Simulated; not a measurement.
# SiGeN (quartet): PBE, r2SCAN, PBE0, B3LYP, wB97M-V, B2PLYP over vertical spin and charge gaps, cc-pVTZ

How well do these functionals follow the top wave-function level for SiGeN (quartet) over vertical spin and charge gaps?

Method: cc-pVTZ, all electrons in the functionals, frozen cores in the correlation of double hybrids and RPA; program: unnamed code, Gaussian basis.

The runs, in order: PBE, r2SCAN, PBE0, B3LYP, wB97M-V, B2PLYP, at charge 0, quartet; charge 0, doublet; charge 0, sextet; charge 1, triplet; charge 1, quintet.

5 further runs of the same task are left out: 5 set aside as unsound or not needed.

**1. The geometry**

The geometry is a PBE0/def2-TZVP stationary point (not a proven minimum). No spin-orbit coupling is included. The filled d shell of Ge may be among the frozen orbitals whatever the setting's name suggests; the logs give the count.

3 atoms, charge 0, spin multiplicity 4.

Atoms are counted from 1 here; the program's logs count them from 0.

Bond lengths: Ge1–N2 1.719 Å, N2–Si3 1.644 Å. Angles: Ge1–N2–Si3 180.0°.

No dispersion term is added; wB97M-V holds VV10 nonlocal correlation. B3LYP takes the VWN-RPA correlation.

The geometry shown and the zero of energy belong to the point charge 0, quartet. The yardstick, UCCSD(T), and other wave-function levels (R restricted, U unrestricted, valence and pair active spaces) come from earlier runs.

**2. PBE, charge 0, quartet**

File in.yaml:

```yaml
crystal:
  periodic: [false, false, false]
  atoms:
    - {symbol: Ge, position_ang: [0.000000, 0.000000, 1.693800]}
    - {symbol: N, position_ang: [0.000000, 0.000000, -0.024900]}
    - {symbol: Si, position_ang: [0.000000, 0.000000, -1.668900]}
basis:
  gaussian: {orbitals: cc-pVTZ}
magnetization: {spin_polarized: true, initial_magnetization: 3}
hamiltonian: {xc: {name: PBE}}
output: {orbitals: {seedname: orbitals}}
```

Command:

```bash
$ dft run in.yaml --threads 2 --pin off --events-out ev --progress --plain --max-ram 24576MiB --backend cuda --devices 0, --max-vram 18GiB
```

Log (excerpt; [...] marks lines left out):

```text
Functional definition: PBE
  name "PBE"
  cite "Perdew, Burke & Ernzerhof, Phys. Rev. Lett. 77, 3865 (1996) doi:10.1103/PhysRevLett.77.3865"
  parent pbe
[...]
807 factors; their error is unknown
[...]
mean field -65869.60171736 eV, -2420.6632150932 hartree, gradient 2.9e-5 eV, S^2 3.773625; 10 other end points of the search recorded, 0 dependent functions left out
reference -65869.60174891 eV, -2420.6632162526 hartree; 28, 25 occupied and 79, 82 virtual orbitals, 807 factors
Total energy: -65869.60174891 eV, -2420.6632162526 hartree
```

Run time: 4.1 s. Hardware: 1 × H100 (card shared with other runs) with 2 threads of AMD EPYC 7R13, shared host; peak host memory 0.78 GiB.

From the report: ⟨S²⟩ of the determinant 3.774 (pure quartet: 3.75).

**3. PBE, charge 0, doublet**

in.yaml: that of step 2 with these lines changed.

```diff
@@ -8,3 +8,3 @@
   gaussian: {orbitals: cc-pVTZ}
-magnetization: {spin_polarized: true, initial_magnetization: 3}
+magnetization: {spin_polarized: true, initial_magnetization: 1}
 hamiltonian: {xc: {name: PBE}}
```

The command is unchanged.

Log (excerpt; [...] marks lines left out):

```text
Functional definition: PBE
  name "PBE"
  cite "Perdew, Burke & Ernzerhof, Phys. Rev. Lett. 77, 3865 (1996) doi:10.1103/PhysRevLett.77.3865"
  parent pbe
[...]
807 factors; their error is unknown
[...]
mean field -65872.34741298 eV, -2420.7641175464 hartree, gradient 3.6e-5 eV, S^2 0.760368; 3 other end points of the search recorded, 0 dependent functions left out
reference -65872.34744255 eV, -2420.7641186330 hartree; 27, 26 occupied and 80, 81 virtual orbitals, 807 factors
Total energy: -65872.34744255 eV, -2420.7641186330 hartree
```

Wall time 3.3 s (1 × H100 (card shared with other runs) with 2 threads of AMD EPYC 7R13, shared host); peak host memory 0.77 GiB.

From the report: ⟨S²⟩ of the determinant 0.760 (pure doublet: 0.75).

From charge 0, quartet: -264.9 kJ/mol.

**4. PBE, charge 0, sextet**

in.yaml: that of step 3 with these lines changed.

```diff
@@ -8,3 +8,3 @@
   gaussian: {orbitals: cc-pVTZ}
-magnetization: {spin_polarized: true, initial_magnetization: 1}
+magnetization: {spin_polarized: true, initial_magnetization: 5}
 hamiltonian: {xc: {name: PBE}}
```

Launched as before.

Log (excerpt; [...] marks lines left out):

```text
Functional definition: PBE
  name "PBE"
  cite "Perdew, Burke & Ernzerhof, Phys. Rev. Lett. 77, 3865 (1996) doi:10.1103/PhysRevLett.77.3865"
  parent pbe
[...]
807 factors; their error is unknown
[...]
mean field -65864.94579575 eV, -2420.4921131301 hartree, gradient 1.7e-5 eV, S^2 8.755803; 14 other end points of the search recorded, 0 dependent functions left out
reference -65864.94582835 eV, -2420.4921143280 hartree; 29, 24 occupied and 78, 83 virtual orbitals, 807 factors
Total energy: -65864.94582835 eV, -2420.4921143280 hartree
```

It took 17 s on 1 × H100 (card shared with other runs) with 2 threads of AMD EPYC 7R13, shared host; peak host memory 0.78 GiB.

From the report: ⟨S²⟩ of the determinant 8.756 (pure sextet: 8.75).

From charge 0, quartet: +449.2 kJ/mol.

**5. PBE, charge 1, triplet**

in.yaml: that of step 4 with these lines changed.

```diff
@@ -8,3 +8,4 @@
   gaussian: {orbitals: cc-pVTZ}
-magnetization: {spin_polarized: true, initial_magnetization: 5}
+total_charge: 1
+magnetization: {spin_polarized: true, initial_magnetization: 2}
 hamiltonian: {xc: {name: PBE}}
```

Same command.

Log (excerpt; [...] marks lines left out):

```text
Functional definition: PBE
  name "PBE"
  cite "Perdew, Burke & Ernzerhof, Phys. Rev. Lett. 77, 3865 (1996) doi:10.1103/PhysRevLett.77.3865"
  parent pbe
[...]
807 factors; their error is unknown
[...]
mean field -65862.83909349 eV, -2420.4146932500 hartree, gradient 3.8e-5 eV, S^2 2.011497; 12 other end points of the search recorded, 0 dependent functions left out
reference -65862.83912817 eV, -2420.4146945244 hartree; 27, 25 occupied and 80, 82 virtual orbitals, 807 factors
Total energy: -65862.83912817 eV, -2420.4146945244 hartree
```

Run time: 4.9 s. Hardware: 1 × H100 (card shared with other runs) with 2 threads of AMD EPYC 7R13, shared host; peak host memory 0.77 GiB.

From the report: ⟨S²⟩ of the determinant 2.011 (pure triplet: 2.00).

From charge 0, quartet: +652.5 kJ/mol.

**6. PBE, charge 1, quintet**

in.yaml: that of step 5 with these lines changed.

```diff
@@ -9,3 +9,3 @@
 total_charge: 1
-magnetization: {spin_polarized: true, initial_magnetization: 2}
+magnetization: {spin_polarized: true, initial_magnetization: 4}
 hamiltonian: {xc: {name: PBE}}
```

Same command.

Log (excerpt; [...] marks lines left out):

```text
Functional definition: PBE
  name "PBE"
  cite "Perdew, Burke & Ernzerhof, Phys. Rev. Lett. 77, 3865 (1996) doi:10.1103/PhysRevLett.77.3865"
  parent pbe
[...]
807 factors; their error is unknown
[...]
mean field -65858.93472161 eV, -2420.2712102300 hartree, gradient 8.3e-6 eV, S^2 6.004273; 13 other end points of the search recorded, 0 dependent functions left out
reference -65858.93475689 eV, -2420.2712115266 hartree; 28, 24 occupied and 79, 83 virtual orbitals, 807 factors
Total energy: -65858.93475689 eV, -2420.2712115266 hartree
```

Run time: 14 s. Hardware: 1 × H100 (card shared with other runs) with 2 threads of AMD EPYC 7R13, shared host; peak host memory 0.77 GiB.

From the report: ⟨S²⟩ of the determinant 6.004 (pure quintet: 6.00).

From charge 0, quartet: +1029.2 kJ/mol.

**7. r2SCAN, charge 0, quartet**

File in.yaml:

```yaml
crystal:
  periodic: [false, false, false]
  atoms:
    - {symbol: Ge, position_ang: [0.000000, 0.000000, 1.693800]}
    - {symbol: N, position_ang: [0.000000, 0.000000, -0.024900]}
    - {symbol: Si, position_ang: [0.000000, 0.000000, -1.668900]}
basis:
  gaussian: {orbitals: cc-pVTZ}
magnetization: {spin_polarized: true, initial_magnetization: 3}
hamiltonian: {xc: {name: r2SCAN}}
output: {forces: true}
```

Same command.

Log:

```text
Functional definition: r2SCAN
  name "r2SCAN"
  cite "Furness, Kaplan, Ning, Perdew & Sun, J. Phys. Chem. Lett. 11, 8208 (2020) doi:10.1021/acs.jpclett.0c02405"
  cite "Furness, Kaplan, Ning, Perdew & Sun, J. Phys. Chem. Lett. 11, 9248 (2020) doi:10.1021/acs.jpclett.0c03077"
  parent r2scan
  parameter k0 = 0.174
  parameter k1 = 0.065
  parameter a1 = 4.9479
  exchange = r2scan_x(k0 = k0, k1 = k1, a1 = a1)
  correlation = r2scan_c
807 factors; their error is unknown
mean field evaluation 1: about -65868.8742 eV, gradient 5.5e1 eV
mean field evaluation 2: about -65759.4561 eV, gradient 1.2e2 eV
mean field evaluation 4: about -65857.7821 eV, gradient 4.7e1 eV
mean field evaluation 8: about -65881.9151 eV, gradient 4.2e-1 eV
mean field evaluation 16: about -65881.9045 eV, gradient 3.2e-3 eV
mean field evaluation 32: about -65880.8754 eV, gradient 1.3e-3 eV
mean field evaluation 64: about -65879.6773 eV, gradient 8.4e0 eV
mean field -65881.90445853 eV, -2421.1153324923 hartree, gradient 1.7e-5 eV, S^2 3.800743; 9 other end points of the search recorded, 0 dependent functions left out
the calculation of the forces begins
reference -65881.90447112 eV, -2421.1153329548 hartree; 28, 25 occupied and 79, 82 virtual orbitals, 807 factors
Total energy: -65881.90447112 eV, -2421.1153329548 hartree
Atom 0 at     0.000000     0.000000     1.693800 Å, force    -0.000000     0.000000     0.224629 eV/Å
Atom 1 at     0.000000     0.000000    -0.024900 Å, force     0.000000    -0.000000    -0.048688 eV/Å
Atom 2 at     0.000000     0.000000    -1.668900 Å, force    -0.000000    -0.000000    -0.175940 eV/Å
Dipole moment:     0.000000     0.000000    -0.071416 e Å
```

Run time: 6.5 s. Hardware: 1 × H100 (card shared with other runs) with 2 threads of AMD EPYC 7R13, shared host; peak host memory 0.81 GiB.

From the report: ⟨S²⟩ of the determinant 3.801 (pure quartet: 3.75).

**8. r2SCAN, charge 0, doublet**

in.yaml: that of step 7 with these lines changed.

```diff
@@ -8,4 +8,3 @@
   gaussian: {orbitals: cc-pVTZ}
-magnetization: {spin_polarized: true, initial_magnetization: 3}
+magnetization: {spin_polarized: true, initial_magnetization: 1}
 hamiltonian: {xc: {name: r2SCAN}}
-output: {forces: true}
```

Same command.

Log (excerpt; [...] marks lines left out):

```text
Functional definition: r2SCAN
  name "r2SCAN"
  cite "Furness, Kaplan, Ning, Perdew & Sun, J. Phys. Chem. Lett. 11, 8208 (2020) doi:10.1021/acs.jpclett.0c02405"
  cite "Furness, Kaplan, Ning, Perdew & Sun, J. Phys. Chem. Lett. 11, 9248 (2020) doi:10.1021/acs.jpclett.0c03077"
  parent r2scan
[...]
807 factors; their error is unknown
[...]
mean field -65884.59991297 eV, -2421.2143886157 hartree, gradient 6.6e-5 eV, S^2 0.776309; 1 other end points of the search recorded, 0 dependent functions left out
reference -65884.59992508 eV, -2421.2143890609 hartree; 27, 26 occupied and 80, 81 virtual orbitals, 807 factors
Total energy: -65884.59992508 eV, -2421.2143890609 hartree
```

Run time: 2.8 s. Hardware: 1 × H100 (card shared with other runs) with 2 threads of AMD EPYC 7R13, shared host; peak host memory 0.8 GiB.

From the report: ⟨S²⟩ of the determinant 0.776 (pure doublet: 0.75).

From charge 0, quartet: -260.1 kJ/mol.

**9. r2SCAN, charge 0, sextet**

in.yaml: that of step 8 with these lines changed.

```diff
@@ -8,3 +8,3 @@
   gaussian: {orbitals: cc-pVTZ}
-magnetization: {spin_polarized: true, initial_magnetization: 1}
+magnetization: {spin_polarized: true, initial_magnetization: 5}
 hamiltonian: {xc: {name: r2SCAN}}
```

The command is unchanged.

Log (excerpt; [...] marks lines left out):

```text
Functional definition: r2SCAN
  name "r2SCAN"
  cite "Furness, Kaplan, Ning, Perdew & Sun, J. Phys. Chem. Lett. 11, 8208 (2020) doi:10.1021/acs.jpclett.0c02405"
  cite "Furness, Kaplan, Ning, Perdew & Sun, J. Phys. Chem. Lett. 11, 9248 (2020) doi:10.1021/acs.jpclett.0c03077"
  parent r2scan
[...]
807 factors; their error is unknown
[...]
mean field -65877.56161272 eV, -2420.9557358525 hartree, gradient 3.3e-5 eV, S^2 8.763622; 9 other end points of the search recorded, 0 dependent functions left out
reference -65877.56162488 eV, -2420.9557362994 hartree; 29, 24 occupied and 78, 83 virtual orbitals, 807 factors
Total energy: -65877.56162488 eV, -2420.9557362994 hartree
```

Wall time 20 s (1 × H100 (card shared with other runs) with 2 threads of AMD EPYC 7R13, shared host); peak host memory 0.81 GiB.

From the report: ⟨S²⟩ of the determinant 8.764 (pure sextet: 8.75).

From charge 0, quartet: +419.0 kJ/mol.

**10. r2SCAN, charge 1, triplet**

in.yaml: that of step 9 with these lines changed.

```diff
@@ -8,3 +8,4 @@
   gaussian: {orbitals: cc-pVTZ}
-magnetization: {spin_polarized: true, initial_magnetization: 5}
+total_charge: 1
+magnetization: {spin_polarized: true, initial_magnetization: 2}
 hamiltonian: {xc: {name: r2SCAN}}
```

Launched as before.

Log (excerpt; [...] marks lines left out):

```text
Functional definition: r2SCAN
  name "r2SCAN"
  cite "Furness, Kaplan, Ning, Perdew & Sun, J. Phys. Chem. Lett. 11, 8208 (2020) doi:10.1021/acs.jpclett.0c02405"
  cite "Furness, Kaplan, Ning, Perdew & Sun, J. Phys. Chem. Lett. 11, 9248 (2020) doi:10.1021/acs.jpclett.0c03077"
  parent r2scan
[...]
807 factors; their error is unknown
[...]
mean field -65874.98376671 eV, -2420.8610017588 hartree, gradient 2.9e-5 eV, S^2 2.024453; 11 other end points of the search recorded, 0 dependent functions left out
reference -65874.98378067 eV, -2420.8610022719 hartree; 27, 25 occupied and 80, 82 virtual orbitals, 807 factors
Total energy: -65874.98378067 eV, -2420.8610022719 hartree
```

It took 5.5 s on 1 × H100 (card shared with other runs) with 2 threads of AMD EPYC 7R13, shared host; peak host memory 0.79 GiB.

From the report: ⟨S²⟩ of the determinant 2.024 (pure triplet: 2.00).

From charge 0, quartet: +667.7 kJ/mol.

**11. r2SCAN, charge 1, quintet**

in.yaml: that of step 10 with these lines changed.

```diff
@@ -9,3 +9,3 @@
 total_charge: 1
-magnetization: {spin_polarized: true, initial_magnetization: 2}
+magnetization: {spin_polarized: true, initial_magnetization: 4}
 hamiltonian: {xc: {name: r2SCAN}}
```

The command is unchanged.

Log (excerpt; [...] marks lines left out):

```text
Functional definition: r2SCAN
  name "r2SCAN"
  cite "Furness, Kaplan, Ning, Perdew & Sun, J. Phys. Chem. Lett. 11, 8208 (2020) doi:10.1021/acs.jpclett.0c02405"
  cite "Furness, Kaplan, Ning, Perdew & Sun, J. Phys. Chem. Lett. 11, 9248 (2020) doi:10.1021/acs.jpclett.0c03077"
  parent r2scan
[...]
807 factors; their error is unknown
[...]
mean field -65871.39943975 eV, -2420.7292801727 hartree, gradient 5.0e-6 eV, S^2 6.010597; 8 other end points of the search recorded, 0 dependent functions left out
reference -65871.39945351 eV, -2420.7292806784 hartree; 28, 24 occupied and 79, 83 virtual orbitals, 807 factors
Total energy: -65871.39945351 eV, -2420.7292806784 hartree
```

Run time: 12 s. Hardware: 1 × H100 (card shared with other runs) with 2 threads of AMD EPYC 7R13, shared host; peak host memory 0.8 GiB.

From the report: ⟨S²⟩ of the determinant 6.011 (pure quintet: 6.00).

From charge 0, quartet: +1013.6 kJ/mol.

**12. PBE0, charge 0, quartet**

in.yaml: that of step 11 with these lines changed.

```diff
@@ -8,4 +8,4 @@
   gaussian: {orbitals: cc-pVTZ}
-total_charge: 1
-magnetization: {spin_polarized: true, initial_magnetization: 4}
-hamiltonian: {xc: {name: r2SCAN}}
+magnetization: {spin_polarized: true, initial_magnetization: 3}
+hamiltonian: {xc: {name: PBE0}}
+output: {forces: true, orbitals: {seedname: orbitals}}
```

The command is unchanged.

Log (excerpt; [...] marks lines left out):

```text
Functional definition: PBE0
  name "PBE0"
  cite "Adamo & Barone, J. Chem. Phys. 110, 6158 (1999) doi:10.1063/1.478522"
  cite "Perdew, Burke & Ernzerhof, Phys. Rev. Lett. 77, 3865 (1996) doi:10.1103/PhysRevLett.77.3865"
  parent pbe
[...]
876 factors; their error is unknown
[...]
mean field -65871.20203351 eV, -2420.7220256271 hartree, gradient 7.1e-6 eV, S^2 3.800667; 5 other end points of the search recorded, 0 dependent functions left out
[...]
reference -65871.20205722 eV, -2420.7220264983 hartree; 28, 25 occupied and 79, 82 virtual orbitals, 876 factors
Total energy: -65871.20205722 eV, -2420.7220264983 hartree
Atom 0 at     0.000000     0.000000     1.693800 Å, force    -0.000000     0.000000     0.002113 eV/Å
Atom 1 at     0.000000     0.000000    -0.024900 Å, force     0.000000    -0.000000     0.171036 eV/Å
Atom 2 at     0.000000     0.000000    -1.668900 Å, force    -0.000000     0.000000    -0.173150 eV/Å
Dipole moment:     0.000000     0.000000    -0.007898 e Å
```

Wall time 3.9 s (1 × H100 (card shared with other runs) with 2 threads of AMD EPYC 7R13, shared host); peak host memory 0.79 GiB.

From the report: ⟨S²⟩ of the determinant 3.801 (pure quartet: 3.75).

(Continued in part 2 of 3.)
